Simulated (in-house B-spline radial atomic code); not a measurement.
# Yb²⁹⁺: ionisation energy by several methods

Aim: the ionisation energy of Yb²⁹⁺ by several methods, each as the difference of two self-consistent energies (Yb²⁹⁺ and the next ion, [Kr] 4d4).

Program: in-house B-spline radial atomic code version 1. Level of theory: scalar-relativistic (X2C), several functionals, spin-polarised; spherical all-electron atom at the radial basis limit. These are calculated values, not measurements, unless marked.

## 1. The system

```
element       : ytterbium (Z = 70)
charge        : +29
electrons     : 41
configuration : [Kr] 4d5
nucleus       : Fermi, rms radius 5.311 fm
```

The outer shells:

[Kr] 4d5
```
[Kr] core
4d [↑ ][↑ ][↑ ][↑ ][↑ ]
```

Where spins are not typed, each open shell is filled with up spins first.

## 2. PBE

Settings of the run:

```ini
Z = 70
electrons = 41.0
configuration = [Kr] 4d5
hamiltonian = x2c
method = pbe,pbe
spin_polarised = True
nucleus = fermi
rms_radius = 5.3108
mass_number = 174
atomic_mass = 173.938867545
speed_of_light = 137.035999084
```

From the run's result record (rounded, not every field):

```text
status: converged
scf [iteration, energy, orbital gradient]:
  - [1, -13565.6187289, 5.23]
  - [2, -13634.5694426, 1.25]
  - [3, -13639.807327, 0.453]
  - [4, -13640.5026996, 0.161]
  - [5, -13640.5961941, 0.0474]
  - [6, -13640.6048827, 0.000631]
  - [7, -13640.6048844, 1.99e-05]
  - [8, -13640.6048844, 7.5e-07]
  - [9, -13640.6048844, 3.36e-09]
energy [hartree]: {"total": -13640.6048844, "kinetic": 15212.3223645, "nuclear": -32224.9166379, "coulomb": 3628.35514991, "xc": -256.36576092}
orbitals [hartree, bohr; first row names the columns]:
  - ["name", "occ", "eps", "<r>", "<r^2>", "<1/r>", "r_max"]
  - ["1s up", 1.0, -2282.4162, 0.018894, 0.00049779, 87.636, 0.01146]
  - ["1s down", 1.0, -2282.414, 0.018894, 0.00049779, 87.636, 0.01146]
  - ["2s up", 1.0, -419.16313, 0.082596, 0.0081255, 20.367, 0.070442]
  - ["2s down", 1.0, -418.98813, 0.082585, 0.0081237, 20.372, 0.070431]
  - ["2p up", 3.0, -374.95141, 0.073645, 0.0066395, 17.459, 0.057035]
  - ["2p down", 3.0, -374.81178, 0.07363, 0.006637, 17.463, 0.057022]
  - ["3s up", 1.0, -124.12683, 0.21507, 0.05297, 7.3807, 0.19912]
  - ["3s down", 1.0, -124.04328, 0.21494, 0.052892, 7.383, 0.19915]
  - ["3p up", 3.0, -110.72867, 0.21402, 0.053143, 6.5961, 0.19579]
  - ["3p down", 3.0, -110.63501, 0.21386, 0.053046, 6.5983, 0.19582]
  - ["3d up", 5.0, -94.169987, 0.19421, 0.044131, 6.1717, 0.1595]
  - ["3d down", 5.0, -94.025681, 0.19415, 0.044085, 6.1712, 0.15967]
  - ["4s up", 1.0, -51.645454, 0.45089, 0.22857, 3.3407, 0.43748]
  - ["4s down", 1.0, -51.197517, 0.4512, 0.22896, 3.3383, 0.4372]
  - ["4p up", 3.0, -46.800253, 0.46555, 0.24512, 3.0442, 0.45065]
  - ["4p down", 3.0, -46.358379, 0.46617, 0.24585, 3.0395, 0.45047]
  - ["4d up", 5.0, -40.491714, 0.47144, 0.25403, 2.8115, 0.44966]
sum_r [bohr^k]: {"-1": 475.8268, "1": 10.35469, "2": 4.123171}
radius_at_0.001 [bohr]: 1.24
radius_enclosing [bohr]: {"0.5": 0.1962, "0.9": 0.5313, "0.99": 0.7792}
slater [hartree]:
  F0(4p up,4p up): 1.9251
  F2(4p up,4p up): 1.0057
  F0(4p up,4p down): 1.9238
  F2(4p up,4p down): 1.0049
  F0(4p up,4d up): 1.9116
  F2(4p up,4d up): 0.98314
  G1(4p up,4d up): 1.229
  G3(4p up,4d up): 0.78554
  F0(4p down,4p down): 1.9226
  F2(4p down,4p down): 1.004
  F0(4p down,4d up): 1.9103
  F2(4p down,4d up): 0.98236
  F0(4d up,4d up): 1.9028
  F2(4d up,4d up): 0.973
  F4(4d up,4d up): 0.66223
ionisation_energy [hartree]: 41.3612219
```

Wall time 0.25 s (1 thread, shared host).

The run also solves the next ion with the same method; the record keeps the difference, ionisation_energy. radius_at_0.001 is where the density falls to 0.001 electrons per bohr³.

Radial density 4πr²n(r) and radial functions P(r) = rR(r):

```tsv
r (bohr)	4πr²n	4p down	4d up
0.00150	16.55	0.0104	0.0001
0.00217	26.40	0.0185	0.0002
0.00314	40.55	0.0330	0.0004
0.00453	58.68	0.0587	0.0011
0.00655	78.52	0.1037	0.0030
0.00947	93.76	0.1792	0.0079
0.0137	96.76	0.2979	0.0204
0.0198	87.75	0.4630	0.0512
0.0286	84.87	0.6449	0.1215
0.0414	107.0	0.7426	0.2676
0.0598	127.0	0.5667	0.5209
0.0865	106.0	-0.0342	0.8489
0.125	98.48	-0.8230	1.0306
0.181	110.3	-0.9713	0.6563
0.261	59.19	0.1372	-0.4246
0.378	40.88	1.5325	-1.5102
0.546	29.61	1.5183	-1.4838
0.790	4.157	0.5540	-0.6155
1.14	0.07088	0.0652	-0.0917
1.65	6.546e-05	0.0016	-0.0032
```

On the record's full grid the radial density has clear maxima near r = 0.011, 0.060, 0.18 bohr.

## 3. BP86

Settings: those of step 2 with these lines changed.

```diff
@@ -4,3 +4,3 @@
 hamiltonian = x2c
-method = pbe,pbe
+method = b88,p86
 spin_polarised = True
```

Main fields:

```text
status: converged
scf [iteration, energy, orbital gradient]:
  - [1, -13567.2929686, 5.23]
  - [2, -13636.3068852, 1.26]
  - [3, -13641.55076, 0.453]
  - [4, -13642.247631, 0.161]
  - [5, -13642.3415914, 0.0476]
  - [6, -13642.3502679, 0.000662]
  - [7, -13642.3502697, 1.86e-05]
  - [8, -13642.3502697, 7.06e-07]
  - [9, -13642.3502697, 1.61e-08]
energy [hartree]: {"total": -13642.3502697, "kinetic": 15214.4498379, "nuclear": -32227.3590871, "coulomb": 3628.6920092, "xc": -258.133029706}
orbitals [hartree, bohr; first row names the columns]:
  - ["name", "occ", "eps", "<r>"]
  - ["1s up", 1.0, -2282.7415, 0.018893]
  - ["1s down", 1.0, -2282.739, 0.018893]
  - ["2s up", 1.0, -419.21073, 0.08259]
  - ["2s down", 1.0, -419.0379, 0.08258]
  - ["2p up", 3.0, -375.00428, 0.073638]
  - ["2p down", 3.0, -374.86582, 0.073623]
  - ["3s up", 1.0, -124.14338, 0.21506]
  - ["3s down", 1.0, -124.05914, 0.21494]
  - ["3p up", 3.0, -110.74568, 0.214]
  - ["3p down", 3.0, -110.65188, 0.21385]
  - ["3d up", 5.0, -94.179817, 0.1942]
  - ["3d down", 5.0, -94.037249, 0.19415]
  - ["4s up", 1.0, -51.648638, 0.45084]
  - ["4s down", 1.0, -51.215869, 0.45114]
  - ["4p up", 3.0, -46.803329, 0.46546]
  - ["4p down", 3.0, -46.376429, 0.46605]
  - ["4d up", 5.0, -40.492509, 0.47128]
sum_r [bohr^k]: {"-1": 475.8636, "1": 10.35299, "2": 4.121161}
ionisation_energy [hartree]: 41.362516
```

Run time: 0.21 s. Hardware: 1 thread, shared host.

## 4. BLYP

Settings: those of step 3 with these lines changed.

```diff
@@ -4,3 +4,3 @@
 hamiltonian = x2c
-method = b88,p86
+method = b88,lyp
 spin_polarised = True
```

Main fields:

```text
status: converged
scf [iteration, energy, orbital gradient]:
  - [1, -13566.6840915, 5.21]
  - [2, -13635.5803109, 1.27]
  - [3, -13640.8835243, 0.457]
  - [4, -13641.5848673, 0.162]
  - [5, -13641.6784602, 0.048]
  - [6, -13641.6872985, 0.000632]
  - [7, -13641.6873002, 1.92e-05]
  - [8, -13641.6873002, 8.04e-07]
  - [9, -13641.6873002, 1.06e-08]
energy [hartree]: {"total": -13641.6873002, "kinetic": 15213.864029, "nuclear": -32226.5788612, "coulomb": 3628.48288137, "xc": -257.455349363}
orbitals [hartree, bohr; first row names the columns]:
  - ["name", "occ", "eps", "<r>"]
  - ["1s up", 1.0, -2282.6673, 0.018893]
  - ["1s down", 1.0, -2282.6647, 0.018893]
  - ["2s up", 1.0, -419.19936, 0.082593]
  - ["2s down", 1.0, -419.02473, 0.082583]
  - ["2p up", 3.0, -375.00058, 0.073639]
  - ["2p down", 3.0, -374.86059, 0.073624]
  - ["3s up", 1.0, -124.11753, 0.2151]
  - ["3s down", 1.0, -124.03206, 0.21497]
  - ["3p up", 3.0, -110.72468, 0.21403]
  - ["3p down", 3.0, -110.62957, 0.21388]
  - ["3d up", 5.0, -94.16564, 0.19421]
  - ["3d down", 5.0, -94.021313, 0.19415]
  - ["4s up", 1.0, -51.625755, 0.45089]
  - ["4s down", 1.0, -51.182674, 0.45117]
  - ["4p up", 3.0, -46.782746, 0.46558]
  - ["4p down", 3.0, -46.345375, 0.46616]
  - ["4d up", 5.0, -40.478482, 0.47147]
sum_r [bohr^k]: {"-1": 475.8517, "1": 10.35501, "2": 4.123935}
ionisation_energy [hartree]: 41.3490258
```

It took 0.23 s on 1 thread, shared host.

## 5. Hartree-Fock

Settings: those of step 4 with these lines changed.

```diff
@@ -4,3 +4,3 @@
 hamiltonian = x2c
-method = b88,lyp
+method = hf
 spin_polarised = True
```

Main fields:

```text
status: converged
scf [iteration, energy, orbital gradient]:
  - [1, -13562.8349807, 5.25]
  - [2, -13635.0795107, 0.962]
  - [3, -13637.6403948, 0.377]
  - [4, -13638.0518882, 0.15]
  - [5, -13638.1283618, 0.031]
  - [6, -13638.1314041, 0.000461]
  - [7, -13638.1314047, 2.99e-05]
  - [8, -13638.1314047, 1.48e-06]
  - [9, -13638.1314047, 4.69e-08]
energy [hartree]: {"total": -13638.1314047, "kinetic": 15208.6651866, "nuclear": -32220.8848214, "coulomb": 3628.0108625, "exact_exchange": -253.922632432}
orbitals [hartree, bohr; first row names the columns]:
  - ["name", "occ", "eps", "<r>"]
  - ["1s up", 1.0, -2304.1317, 0.018888]
  - ["1s down", 1.0, -2304.1236, 0.018888]
  - ["2s up", 1.0, -427.86112, 0.08252]
  - ["2s down", 1.0, -427.52407, 0.082497]
  - ["2p up", 3.0, -382.38692, 0.073672]
  - ["2p down", 3.0, -382.04042, 0.073635]
  - ["3s up", 1.0, -128.23812, 0.21442]
  - ["3s down", 1.0, -128.08435, 0.21412]
  - ["3p up", 3.0, -114.18671, 0.21347]
  - ["3p down", 3.0, -114.00829, 0.21306]
  - ["3d up", 5.0, -96.810952, 0.19364]
  - ["3d down", 5.0, -96.442961, 0.19407]
  - ["4s up", 1.0, -53.556863, 0.45127]
  - ["4s down", 1.0, -52.577868, 0.45209]
  - ["4p up", 3.0, -48.365023, 0.46569]
  - ["4p down", 3.0, -47.201395, 0.46766]
  - ["4d up", 5.0, -41.421932, 0.47271]
sum_r [bohr^k]: {"-1": 475.7507, "1": 10.35835, "2": 4.127187}
ionisation_energy [hartree]: 41.3803084
```

Run time: 0.32 s. Hardware: 1 thread, shared host.

## 6. RPBE

Settings: those of step 5 with these lines changed.

```diff
@@ -4,3 +4,3 @@
 hamiltonian = x2c
-method = hf
+method = rpbe,pbe
 spin_polarised = True
```

Main fields:

```text
status: converged
scf [iteration, energy, orbital gradient]:
  - [1, -13566.2517735, 5.23]
  - [2, -13635.2664939, 1.24]
  - [3, -13640.4690831, 0.45]
  - [4, -13641.1613148, 0.16]
  - [5, -13641.2547962, 0.047]
  - [6, -13641.2634006, 0.000624]
  - [7, -13641.2634023, 2.1e-05]
  - [8, -13641.2634023, 7.17e-07]
  - [9, -13641.2634023, 4.3e-09]
energy [hartree]: {"total": -13641.2634023, "kinetic": 15213.5166027, "nuclear": -32226.1579112, "coulomb": 3628.41188715, "xc": -257.033981056}
orbitals [hartree, bohr; first row names the columns]:
  - ["name", "occ", "eps", "<r>"]
  - ["1s up", 1.0, -2282.5076, 0.018892]
  - ["1s down", 1.0, -2282.506, 0.018892]
  - ["2s up", 1.0, -419.18212, 0.082592]
  - ["2s down", 1.0, -419.00643, 0.08258]
  - ["2p up", 3.0, -374.93534, 0.073647]
  - ["2p down", 3.0, -374.79596, 0.073631]
  - ["3s up", 1.0, -124.13063, 0.21505]
  - ["3s down", 1.0, -124.05114, 0.21491]
  - ["3p up", 3.0, -110.7232, 0.21401]
  - ["3p down", 3.0, -110.63279, 0.21384]
  - ["3d up", 5.0, -94.166219, 0.1942]
  - ["3d down", 5.0, -94.022754, 0.19414]
  - ["4s up", 1.0, -51.652794, 0.45086]
  - ["4s down", 1.0, -51.200807, 0.45121]
  - ["4p up", 3.0, -46.804401, 0.46552]
  - ["4p down", 3.0, -46.358765, 0.46619]
  - ["4d up", 5.0, -40.493509, 0.47141]
sum_r [bohr^k]: {"-1": 475.8491, "1": 10.35424, "2": 4.122621}
ionisation_energy [hartree]: 41.3629928
```

Run time: 0.25 s. Hardware: 1 thread, shared host.

## 7. The ladder

| method | rung | total energy (hartree) | ΔSCF (eV) | −ε highest (eV) | ΔSCF less tabulated (eV) |
| --- | --- | --- | --- | --- | --- |
| PBE | GGA | -13640.6049 | 1125.50 | 1101.84 (4d up) | +11.50 |
| BP86 | GGA | -13642.3503 | 1125.53 | 1101.86 (4d up) | +11.53 |
| BLYP | GGA | -13641.6873 | 1125.16 | 1101.48 (4d up) | +11.16 |
| RPBE | GGA | -13641.2634 | 1125.54 | 1101.88 (4d up) | +11.54 |
| Hartree-Fock | Hartree-Fock | -13638.1314 | 1126.02 | 1127.15 (4d up) | +12.02 |

**Reading.** Against the tabulated ionisation energy, 1114 ± 4 eV (tabulated theoretical; NIST Atomic Spectra Database), the best here is BLYP (+11.16 eV) and the worst Hartree-Fock (+12.02 eV, or 1.1 %). All methods miss on the same side by much the same amount, which points to something that they share. Relativistic terms that these runs lack can be as large as the gaps between close methods, so the nearest may be so by luck. PBE is off by +11.50 eV. Spin-orbit coupling is left out. Open shells are averaged (over orientations, and over spins where the run is restricted), while tables refer to the lowest levels.

Members of this set that are not shown: 2 used exact exchange with fractional occupations of an open shell, which is unsound here.

Cost against accuracy (CPU time on one thread of a shared host; * marks runs that also wrote radial tables):

| method | CPU time | miss (eV) |
| --- | --- | --- |
| BP86 | 0.21 s | +11.53 |
| BLYP | 0.23 s | +11.16 |
| PBE* | 0.25 s | +11.50 |
| RPBE | 0.25 s | +11.54 |
| Hartree-Fock | 0.32 s | +12.02 |
